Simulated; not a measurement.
# SnF4: energies, forces and stress near the listed structure

How do energy, forces, pressure and gap of SnF4 change under random distortions, further strains and shifts, swapped elements, other functionals? Each case is one self-consistent run.

Computed with an electronic-structure code (DFT PBE, scalar-relativistic, plane waves, PAW, unless a step's input says otherwise).

1 further run of the same task is left out (set aside as unsound or not needed).

### 1 The structure to begin with

It takes space group I4/mmm (No. 139, tetragonal). The conventional cell has a = 4.050 Å, b = 4.050 Å, c = 7.930 Å, α = 90.00°, β = 90.00°, γ = 90.00°. Sn (site symmetry 4/mmm) has 6 F at 1.88 to 2.02 Å as nearest neighbours. Around F (site symmetry 4mm) lie 1 Sn at 1.88 Å. Around F (site symmetry mmm) lie 2 Sn at 2.02 Å.

Coordinates:

```xyz
5
Lattice="-2.0250 2.0250 3.9650 2.0250 -2.0250 3.9650 2.0250 2.0250 -3.9650" Properties=species:S:1:pos:R:3 pbc="T T T"
Sn    0.0000    0.0000    0.0000
F     0.0000    0.0000    1.8794
F     0.0000    0.0000    6.0506
F     0.0000    2.0250    0.0000
F     2.0250    0.0000    0.0000
```

The structure comes from the Crystallography Open Database.

### 2 Substitution of an element, cell strained: F → Br, first probe

The change: Br takes all sites of F, and lengths are scaled by 1.412 as a first guess of the size; strain xx, yy, zz, yz, xz, xy = +0.9, +0.9, +0.9, +0.0, +0.0, +0.0 %.

Input file input.yaml:

```yaml
crystal:
  lattice:
    - [-2.8864124767, 2.8864124767, 5.6516668988]
    - [2.8864124767, -2.8864124767, 5.6516668988]
    - [2.8864124767, 2.8864124767, -5.6516668988]
  atoms:
    - { symbol: Sn, position: [0.0, 0.0, 0.0] }
    - { symbol: Br, position: [0.237, 0.237, 0.0] }
    - { symbol: Br, position: [0.763, 0.763, 0.0] }
    - { symbol: Br, position: [0.5, 0.0, 0.5] }
    - { symbol: Br, position: [0.0, 0.5, 0.5] }
basis:
  ecutwfc: 420
kpoints:
  mp_grid: { grid: [4, 4, 4] }
hamiltonian:
  xc: pbe
scf:
  occupations: { method: gaussian, width: 0.1 }
output:
  forces: true
  stress: true
  eigenvalues: true
```

Output (excerpt; [...] marks lines left out):

```text
[...]
SCF converged after 7 iterations
Free energy (F): -17158.886523 eV
[...]
E sigma→0 (E₀):  -17158.880719 eV
Entropy (-TS):   -0.011608 eV (-2.322 meV/atom)
Fermi energy:    1.157001 eV
[...]
--- Forces (eV/Å), atoms counted from 1 ---
  atom   1  Sn    -0.00000000     0.00000000     0.00000000
  atom   2  Br     0.00000000    -0.00000000    -1.17266840
  atom   3  Br     0.00000000     0.00000000     1.17266840
  atom   4  Br     0.00000000     0.00000000    -0.00000000
  atom   5  Br     0.00000000     0.00000000     0.00000000
[...]
--- Stress (GPa, compression-positive) ---
       -1.785866       0.000000       0.000000
        0.000000      -1.785866       0.000000
        0.000000       0.000000      -5.194404
  P = ⅓ Tr σ = -2.9220 GPa (-29.220 kbar)
--- Band table (eV; the first three rows and the last of 13) ---
  k-point 0: bands = ["-20.4202", "-20.3877", "-20.3330", "-20.2972", "-20.2972", "-12.6389", "-12.0084", "-11.9454", "-11.8708", "-4.4755", "-2.3638", "-2.3638", "-2.0397", "-0.0266", "-0.0266", "0.3393", "0.3393", "0.4009", "0.7576", "1.0392", "1.0392", "1.1338", "7.0903", "7.4669", [...]
[...]
```

Run time: 8.4 s. Hardware: 1 thread of an Arm CPU, shared host; peak memory 0.49 GiB.

### 3 One element swapped, cell strained: F → Br

Edit input.yaml of step 2 so:

```diff
@@ -14,3 +14,3 @@
 kpoints:
-  mp_grid: { grid: [4, 4, 4] }
+  mp_grid: { grid: [10, 10, 10] }
 hamiltonian:
@@ -23 +23,2 @@
   eigenvalues: true
+  populations: true
```

Output (excerpt; [...] marks lines left out):

```text
Warning: RAYON_NUM_THREADS=1 ignored (pool sized by the plan → 1); use --threads N
[...]
Pseudopotentials: kind: paw
Pseudopotential: Sn, paw, valence charge 14, recommended cutoff 420 eV (normal), Sn.paw
Pseudopotential: Br, paw, valence charge 7, recommended cutoff 420 eV (normal), Br.paw
Functional definition: PBE
[...]
Crystal: 5 atoms, lattice volume = 188.345 Å³
Basis set: ecut = 420 eV, 3707 PW (Γ), exchange–correlation on 96×96×96 points (8 copies of the dense FFT grid, shifted against one another)
Bands: 26, of which v1, the nominal top of the filled ones, is band 21 counted from 1 (20 counted from 0)
Symmetry: 16 space group operations
Space group: I4/mmm (ITA 139), of the structure as read, at distance tolerance 5.7e-5 Å
k-points: 102 of 1000
[...]
SCF iter   1: F=—  HF=-17158.889031 eV  |F-HF|=—  |Δ(HF+E_count)|=         —  Δρ=2.43e-3  dr2=1.58e-2  ethr=1.77e-3  ⟨swp⟩=7.3  Hψ=14332  notcnv=0
[...]
SCF converged after 7 iterations
Free energy (F): -17158.887376 eV
[...]
E sigma→0 (E₀):  -17158.880583 eV
Entropy (-TS):   -0.013586 eV (-2.717 meV/atom)
Fermi energy:    1.148226 eV
[...]
--- Forces (eV/Å), atoms counted from 1 ---
  atom   1  Sn     0.00000000     0.00000000     0.00000000
  atom   2  Br     0.00000000     0.00000000    -1.15540254
  atom   3  Br     0.00000000     0.00000000     1.15540254
  atom   4  Br     0.00000000     0.00000000     0.00000000
  atom   5  Br     0.00000000     0.00000000    -0.00000000
[...]
--- Stress (GPa, compression-positive) ---
       -1.797694       0.000000       0.000000
        0.000000      -1.797694      -0.000000
        0.000000       0.000000      -5.115496
  P = ⅓ Tr σ = -2.9036 GPa (-29.036 kbar)
--- Band table (eV; the first three rows and the last of 102) ---
[... band rows left out ...]
[...]
--- Löwdin populations: 5 sites ---
  site symbol       q [e]
     0     Sn     13.2309
     1     Br      7.0912
     2     Br      7.0912
     3     Br      7.2171
     4     Br      7.2171
  spilling = 0.003634 (of n_electrons = 42.000000)
```

It took 63 s on 1 thread of an Arm CPU, shared host; peak memory 0.71 GiB.

Site by site:

```
atom  Löwdin electrons
 Sn1             13.23
 Br2              7.09
 Br3              7.09
 Br4              7.22
 Br5              7.22
```

The Löwdin counts miss 0.15 of the 42 electrons, which the atomic orbitals do not span, so they are no charges.

### 4 A random distortion, cell strained

Against the listed cell: strain xx, yy, zz, yz, xz, xy = -2.0, -3.1, -5.6, -3.0, +2.8, -0.5 %; atoms moved by 0.03 Å root mean square, at most 0.04 Å.

Input file input.yaml:

```yaml
crystal:
  lattice:
    - [-1.88048, 1.853157, 3.62656355]
    - [2.105692, -2.091057, 3.86308355]
    - [1.8617285, 2.0723055, -3.74806355]
  atoms:
    - { symbol: Sn, position: [-0.001038105, 0.001361895, -0.0054567901] }
    - { symbol: F, position: [0.2408459608, 0.2372657139, -0.0017975309] }
    - { symbol: F, position: [0.7641101085, 0.7557668986, -0.0027333333] }
    - { symbol: F, position: [0.5007714166, 0.0066405524, 0.5121358025] }
    - { symbol: F, position: [-0.0046893808, 0.4989698784, 0.4978567901] }
basis:
  ecutwfc: 420
kpoints:
  mp_grid: { grid: [8, 8, 8] }
hamiltonian:
  xc: pbe
scf:
  occupations: { method: gaussian, width: 0.02 }
output:
  forces: true
  stress: true
  eigenvalues: true
```

Output (excerpt; [...] marks lines left out):

```text
Warning: RAYON_NUM_THREADS=1 ignored (pool sized by the plan → 1); use --threads N
[...]
[... 2 set-up lines as earlier in the session ...]
Pseudopotential: F, paw, valence charge 7, recommended cutoff 420 eV (normal), F.paw
[... 1 set-up line as earlier in the session ...]
[...]
Crystal: 5 atoms, lattice volume = 58.213 Å³
Basis set: ecut = 420 eV, 1143 PW (Γ), exchange–correlation on 60×72×64 points (8 copies of the dense FFT grid, shifted against one another)
Bands: 26, of which v1, the nominal top of the filled ones, is band 21 counted from 1 (20 counted from 0)
Symmetry: 1 space group operations
Space group: P1 (ITA 1), of the structure as read, at distance tolerance 3.9e-5 Å
k-points: 260 of 512 (time reversal used)
[...]
SCF iter   1: F=—  HF=-9257.392489 eV  |F-HF|=—  |Δ(HF+E_count)|=         —  Δρ=2.36e-3  dr2=2.39e-3  ethr=1.77e-3  ⟨swp⟩=6.1  Hψ=32002  notcnv=0
[...]
SCF iter   7: F=-9257.394504 eV  HF=-9257.394504 eV  |F-HF|=1.79e-8  |Δ(HF+E_count)|=   5.57e-8  Δρ=7.83e-6  dr2=2.13e-8  ethr=2.38e-10  ⟨swp⟩=3.3  Hψ=27939  notcnv=0
[...]
SCF converged after 7 iterations
Free energy (F): -9257.394504 eV
[...]
E sigma→0 (E₀):  -9257.394504 eV
Fermi energy:    6.262242 eV
[...]
--- Forces (eV/Å), atoms counted from 1 ---
  atom   1  Sn     0.08669356     0.69788288    -1.42224888
  atom   2  F      0.00502887     0.08341152     4.31745523
  atom   3  F      0.11979343    -0.03463439    -3.00358047
  atom   4  F     -0.02862450    -0.80969322     0.05904183
  atom   5  F     -0.18289387     0.06308132     0.04924033
[...]
--- Stress (GPa, compression-positive) ---
       19.746318       0.282809      -0.910767
        0.282809      24.495839       1.075097
       -0.910767       1.075097      43.041436
  P = ⅓ Tr σ = 29.0945 GPa (290.945 kbar)
--- Band table (eV; the first three rows and the last of 260) ---
[... band rows left out ...]
[...]
```

Wall time 76 s (1 thread of an Arm CPU, shared host); peak memory 0.66 GiB.

Sizes of the forces (eV/Å): Sn1 1.59, F2 4.32, F3 3.01, F4 0.81, F5 0.20.

### 5 Functional and cell changed: r2SCAN

The change: strain xx, yy, zz, yz, xz, xy = -0.8, -0.8, -6.8, +0.0, +0.0, +0.0 %; atoms moved by 0.25 Å root mean square, at most 0.40 Å.

Input file input.yaml:

```yaml
crystal:
  lattice:
    - [-2.008071, 2.008071, 3.6939526]
    - [2.008071, -2.008071, 3.6939526]
    - [2.008071, 2.008071, -3.6939526]
  atoms:
    - { symbol: Sn, position: [0.0, 0.0, 0.0] }
    - { symbol: F, position: [0.2868467475, 0.2868467475, 0.0] }
    - { symbol: F, position: [0.7131532525, 0.7131532525, 0.0] }
    - { symbol: F, position: [0.5, 0.0, 0.5] }
    - { symbol: F, position: [0.0, 0.5, 0.5] }
basis:
  ecutwfc: 500
kpoints:
  mp_grid: { grid: [8, 8, 8] }
hamiltonian:
  xc: r2scan
scf:
  occupations: { method: gaussian, width: 0.02 }
output:
  forces: true
  stress: true
  eigenvalues: true
```

Output (excerpt; [...] marks lines left out):

```text
Warning: RAYON_NUM_THREADS=1 ignored (pool sized by the plan → 1); use --threads N
[...]
[... 1 set-up line as earlier in the session ...]
Pseudopotential: Sn, paw, valence charge 14, recommended cutoff 500 eV (meta_gga), Sn.paw
Pseudopotential: F, paw, valence charge 7, recommended cutoff 500 eV (meta_gga), F.paw
Functional definition: r2SCAN
[...]
Crystal: 5 atoms, lattice volume = 59.581 Å³
Basis set: ecut = 500 eV, 1557 PW (Γ), exchange–correlation on 144×144×144 points (64 copies of the dense FFT grid, shifted against one another)
Bands: 26, of which v1, the nominal top of the filled ones, is band 21 counted from 1 (20 counted from 0)
[... 1 set-up line as earlier in the session ...]
Space group: I4/mmm (ITA 139), of the structure as read, at distance tolerance 3.9e-5 Å
k-points: 59 of 512
[...]
SCF iter   1: F=—  HF=-9278.132280 eV  |F-HF|=—  |Δ(HF+E_count)|=         —  Δρ=1.47e-2  dr2=1.29e-1  dr2_τ=1.36e-1  ethr=1.77e-3  ⟨swp⟩=6.3  Hψ=7342  notcnv=0
[...]
SCF iter   7: F=-9278.152825 eV  HF=-9278.152825 eV  |F-HF|=9.65e-9  |Δ(HF+E_count)|=   2.60e-7  Δρ=8.10e-6  dr2=1.93e-8  dr2_τ=3.35e-9  ethr=2.38e-10  ⟨swp⟩=6.1  Hψ=6440  notcnv=0
[...]
SCF converged after 7 iterations
Free energy (F): -9278.152825 eV
[...]
E sigma→0 (E₀):  -9278.152825 eV
Fermi energy:    4.995584 eV
[...]
--- Forces (eV/Å), atoms counted from 1 ---
  atom   1  Sn    -0.00000000     0.00000000     0.00000000
  atom   2  F     -0.00000000    -0.00000000    -3.37793887
  atom   3  F      0.00000000    -0.00000000     3.37793887
  atom   4  F     -0.00000000     0.00000000    -0.00000000
  atom   5  F      0.00000000    -0.00000000    -0.00000000
[...]
--- Stress (GPa, compression-positive) ---
        3.011791       0.000000       0.000000
        0.000000       3.011791      -0.000000
        0.000000      -0.000000     -28.565810
  P = ⅓ Tr σ = -7.5141 GPa (-75.141 kbar)
--- Band table (eV; the first three rows and the last of 59) ---
[... band rows left out ...]
[...]
```

It took 27 s on 1 thread of an Arm CPU, shared host; peak memory 0.65 GiB.

### 6 A change within a subgroup

Against the listed cell: strain xx, yy, zz, yz, xz, xy = -2.0, -2.0, +4.0, +0.0, +0.0, -6.0 %; atoms moved by 0.25 Å root mean square, at most 0.45 Å.

Input file input.yaml:

```yaml
crystal:
  lattice:
    - [-2.10662775, 2.10662775, 4.12443265]
    - [2.10662775, -2.10662775, 4.12443265]
    - [1.86362775, 1.86362775, -4.12443265]
  atoms:
    - { symbol: Sn, position: [0.0786014175, -0.0786014175, 0.0] }
    - { symbol: F, position: [0.1885046807, 0.2646060455, 0.0] }
    - { symbol: F, position: [0.7353939545, 0.8114953193, 0.0] }
    - { symbol: F, position: [0.5026699557, 0.0051700084, 0.5078399641] }
    - { symbol: F, position: [-0.0051700084, 0.4973300443, 0.4921600359] }
basis:
  ecutwfc: 420
kpoints:
  mp_grid: { grid: [8, 8, 8] }
hamiltonian:
  xc: pbe
scf:
  occupations: { method: gaussian, width: 0.02 }
output:
  forces: true
  stress: true
  eigenvalues: true
```

Output (excerpt; [...] marks lines left out):

```text
Warning: RAYON_NUM_THREADS=1 ignored (pool sized by the plan → 1); use --threads N
[...]
[... 4 set-up lines as earlier in the session ...]
[...]
Crystal: 5 atoms, lattice volume = 64.770 Å³
Basis set: ecut = 420 eV, 1257 PW (Γ), exchange–correlation on 72×72×72 points (8 copies of the dense FFT grid, shifted against one another)
Bands: 26, of which v1, the nominal top of the filled ones, is band 21 counted from 1 (20 counted from 0)
Symmetry: 4 space group operations
Space group: Fmm2 (ITA 42), of the structure as read, at distance tolerance 4.0e-5 Å
k-points: 95 of 512 (time reversal used)
[...]
SCF iter   1: F=—  HF=-9255.176747 eV  |F-HF|=—  |Δ(HF+E_count)|=         —  Δρ=2.43e-3  dr2=1.46e-3  ethr=1.77e-3  ⟨swp⟩=6.3  Hψ=12267  notcnv=0
[...]
SCF iter   6: F=-9255.181209 eV  HF=-9255.181209 eV  |F-HF|=1.02e-7  |Δ(HF+E_count)|=   5.47e-8  Δρ=1.61e-5  dr2=6.77e-8  ethr=2.38e-10  ⟨swp⟩=4.1  Hψ=10786  notcnv=0
[...]
SCF converged after 6 iterations
Free energy (F): -9255.181209 eV
[...]
E sigma→0 (E₀):  -9255.181209 eV
Fermi energy:    4.964455 eV
[...]
--- Forces (eV/Å), atoms counted from 1 ---
  atom   1  Sn    10.01632486   -10.01632486     0.00000000
  atom   2  F     -0.43220865     0.43220865    -0.93105167
  atom   3  F     -0.43220865     0.43220865     0.93105167
  atom   4  F      1.42067048    10.57259871    -0.00000000
  atom   5  F    -10.57259871    -1.42067048    -0.00000000
[...]
--- Stress (GPa, compression-positive) ---
       51.238640      16.490604       0.000000
       16.490604      51.238640      -0.000000
        0.000000      -0.000000      -9.646878
  P = ⅓ Tr σ = 30.9435 GPa (309.435 kbar)
--- Band table (eV; the first three rows and the last of 95) ---
[... band rows left out ...]
[...]
```

Run time: 26 s. Hardware: 1 thread of an Arm CPU, shared host; peak memory 0.5 GiB.

### 7 A change within a subgroup

Against the listed cell: strain xx, yy, zz, yz, xz, xy = -1.4, -1.4, +0.1, +0.0, +0.0, +0.0 %; atoms moved by 0.15 Å root mean square, at most 0.27 Å.

Input file input.yaml:

```yaml
crystal:
  lattice:
    - [-1.9963665, 1.9963665, 3.9684099]
    - [1.9963665, -1.9963665, 3.9684099]
    - [1.9963665, 1.9963665, -3.9684099]
  atoms:
    - { symbol: Sn, position: [-0.0344396459, -0.0344396459, 0.0] }
    - { symbol: F, position: [0.2320183892, 0.2320183892, 0.0] }
    - { symbol: F, position: [0.7698124257, 0.7698124257, 0.0] }
    - { symbol: F, position: [0.5163044155, 0.0163044155, 0.5] }
    - { symbol: F, position: [0.0163044155, 0.5163044155, 0.5] }
basis:
  ecutwfc: 420
kpoints:
  mp_grid: { grid: [8, 8, 8] }
hamiltonian:
  xc: pbe
scf:
  occupations: { method: gaussian, width: 0.02 }
output:
  forces: true
  stress: true
  eigenvalues: true
  populations: true
```

Output (excerpt; [...] marks lines left out):

```text
Warning: RAYON_NUM_THREADS=1 ignored (pool sized by the plan → 1); use --threads N
[...]
[... 4 set-up lines as earlier in the session ...]
[...]
Crystal: 5 atoms, lattice volume = 63.264 Å³
Basis set: ecut = 420 eV, 1249 PW (Γ), exchange–correlation on 72×72×72 points (8 copies of the dense FFT grid, shifted against one another)
Bands: 26, of which v1, the nominal top of the filled ones, is band 21 counted from 1 (20 counted from 0)
Symmetry: 8 space group operations
Space group: I4mm (ITA 107), of the structure as read, at distance tolerance 4.0e-5 Å
k-points: 59 of 512 (time reversal used)
[...]
SCF converged after 7 iterations
Free energy (F): -9255.058068 eV
[...]
E sigma→0 (E₀):  -9255.058068 eV
Fermi energy:    5.279155 eV
[...]
--- Forces (eV/Å), atoms counted from 1 ---
  atom   1  Sn    -0.00000000    -0.00000000    23.97403568
  atom   2  F      0.00000000     0.00000000    -1.49123159
  atom   3  F      0.00000000    -0.00000000   -21.75934403
  atom   4  F     -0.00000000    -0.00000000    -0.36180453
  atom   5  F      0.00000000    -0.00000000    -0.36180453
[...]
--- Stress (GPa, compression-positive) ---
        8.771978       0.000000      -0.000000
        0.000000       8.771978      -0.000000
       -0.000000      -0.000000      78.030772
  P = ⅓ Tr σ = 31.8582 GPa (318.582 kbar)
--- Band table (eV; the first three rows and the last of 59) ---
[... band rows left out ...]
[...]
--- Löwdin populations: 5 sites ---
  site symbol       q [e]
     0     Sn     11.8770
     1      F      7.5484
     2      F      7.4229
     3      F      7.4754
     4      F      7.4754
  spilling = 0.004779 (of n_electrons = 42.000000)
```

Wall time 22 s (1 thread of an Arm CPU, shared host); peak memory 0.45 GiB.

By site:

```
atom  Löwdin electrons
 Sn1             11.88
  F2              7.55
  F3              7.42
  F4              7.48
  F5              7.48
```

The Löwdin counts miss 0.20 of the 42 electrons, which the atomic orbitals do not span, so they are no charges.

Sizes of the forces (eV/Å): Sn1 23.97, F2 1.49, F3 21.76, F4 0.36, F5 0.36.

### 8 Random moves and strain, cell strained

What differs from the listed cell: strain xx, yy, zz, yz, xz, xy = -2.7, -3.6, -3.9, -0.3, -0.5, -1.0 %; atoms moved by 0.15 Å root mean square, at most 0.20 Å.

Input file input.yaml:

```yaml
crystal:
  lattice:
    - [-2.01183845, 1.95797545, 3.8127041]
    - [1.97036455, -1.98469955, 3.8051711]
    - [1.97133845, 1.94419955, -3.8263526]
  atoms:
    - { symbol: Sn, position: [-0.0302574782, 0.0079400526, -0.0082518519] }
    - { symbol: F, position: [0.2639123379, 0.2554357947, -0.0048864198] }
    - { symbol: F, position: [0.7744044837, 0.739229175, 0.0187358025] }
    - { symbol: F, position: [0.5125940124, 0.0053446297, 0.4919209877] }
    - { symbol: F, position: [-0.0206546168, 0.4920466178, 0.5024790123] }
basis:
  ecutwfc: 420
kpoints:
  mp_grid: { grid: [8, 8, 8] }
hamiltonian:
  xc: pbe
scf:
  occupations: { method: gaussian, width: 0.02 }
output:
  forces: true
  stress: true
  eigenvalues: true
```

Output (excerpt; [...] marks lines left out):

```text
Warning: RAYON_NUM_THREADS=1 ignored (pool sized by the plan → 1); use --threads N
[...]
[... 4 set-up lines as earlier in the session ...]
[...]
Crystal: 5 atoms, lattice volume = 58.577 Å³
Basis set: ecut = 420 eV, 1145 PW (Γ), exchange–correlation on 64×64×64 points (8 copies of the dense FFT grid, shifted against one another)
Bands: 26, of which v1, the nominal top of the filled ones, is band 21 counted from 1 (20 counted from 0)
[... 2 set-up lines as earlier in the session ...]
k-points: 260 of 512 (time reversal used)
[...]
SCF iter   1: F=—  HF=-9257.481839 eV  |F-HF|=—  |Δ(HF+E_count)|=         —  Δρ=2.70e-3  dr2=4.18e-3  ethr=1.77e-3  ⟨swp⟩=6.1  Hψ=32364  notcnv=0
[...]
SCF iter   7: F=-9257.483712 eV  HF=-9257.483712 eV  |F-HF|=4.12e-8  |Δ(HF+E_count)|=   2.25e-7  Δρ=1.62e-5  dr2=7.58e-8  ethr=2.38e-10  ⟨swp⟩=6.0  Hψ=28842  notcnv=0
[...]
SCF converged after 7 iterations
Free energy (F): -9257.483712 eV
[...]
E sigma→0 (E₀):  -9257.483712 eV
Fermi energy:    5.993095 eV
[...]
--- Forces (eV/Å), atoms counted from 1 ---
  atom   1  Sn    -0.52163161     2.17595717     2.19078649
  atom   2  F      0.13169214     0.09408282    -2.11414573
  atom   3  F      0.03152225    -0.17747233    -0.61192076
  atom   4  F     -0.03728576    -2.27002710     0.10845679
  atom   5  F      0.39574699     0.17738262     0.42683912
[...]
--- Stress (GPa, compression-positive) ---
       19.503235       0.936761       0.799085
        0.936761      26.070298      -1.135827
        0.799087      -1.135820      -1.579927
  P = ⅓ Tr σ = 14.6645 GPa (146.645 kbar)
--- Band table (eV; the first three rows and the last of 260) ---
[... band rows left out ...]
[...]
```

It took 68 s on 1 thread of an Arm CPU, shared host; peak memory 0.66 GiB.

### 9 Summary of results

```
step                                        case  energy (meV/atom)  pressure (GPa)  largest force (eV/Å)  gap on the mesh (eV)
   3  one element swapped, cell strained: F → Br                n/a            -2.9                  1.16                  0.00
   4          a random distortion, cell strained               +0.0            29.1                  4.32                  4.71
   5         functional and cell changed: r2SCAN                n/a            -7.5                  3.38                  2.13
   6                  a change within a subgroup             +442.7            30.9                 14.17                  2.67
   7                  a change within a subgroup             +467.3            31.9                 23.97                  3.34
   8      random moves and strain, cell strained              -17.8            14.7                  3.13                  2.75
```

Energies are counted from step 4, with the smearing taken to zero. Other atoms or functionals have another zero of energy (n/a). A gap of 0.00 means none on the mesh at this level.

**Reading.** Among the distorted cells of the listed formula and level the largest force, 23.97 eV/Å, acts on Sn1 in step 7. Among the distorted cells of the listed formula and level the gap runs from 2.67 eV to 4.71 eV. Where forces pass 15 eV/Å atoms stand far too close, the PAW spheres overlap strongly and those numbers are rough.

These are semilocal Kohn-Sham gaps, which aren't the measured quantity. Such gaps usually fall short of the measured ones.
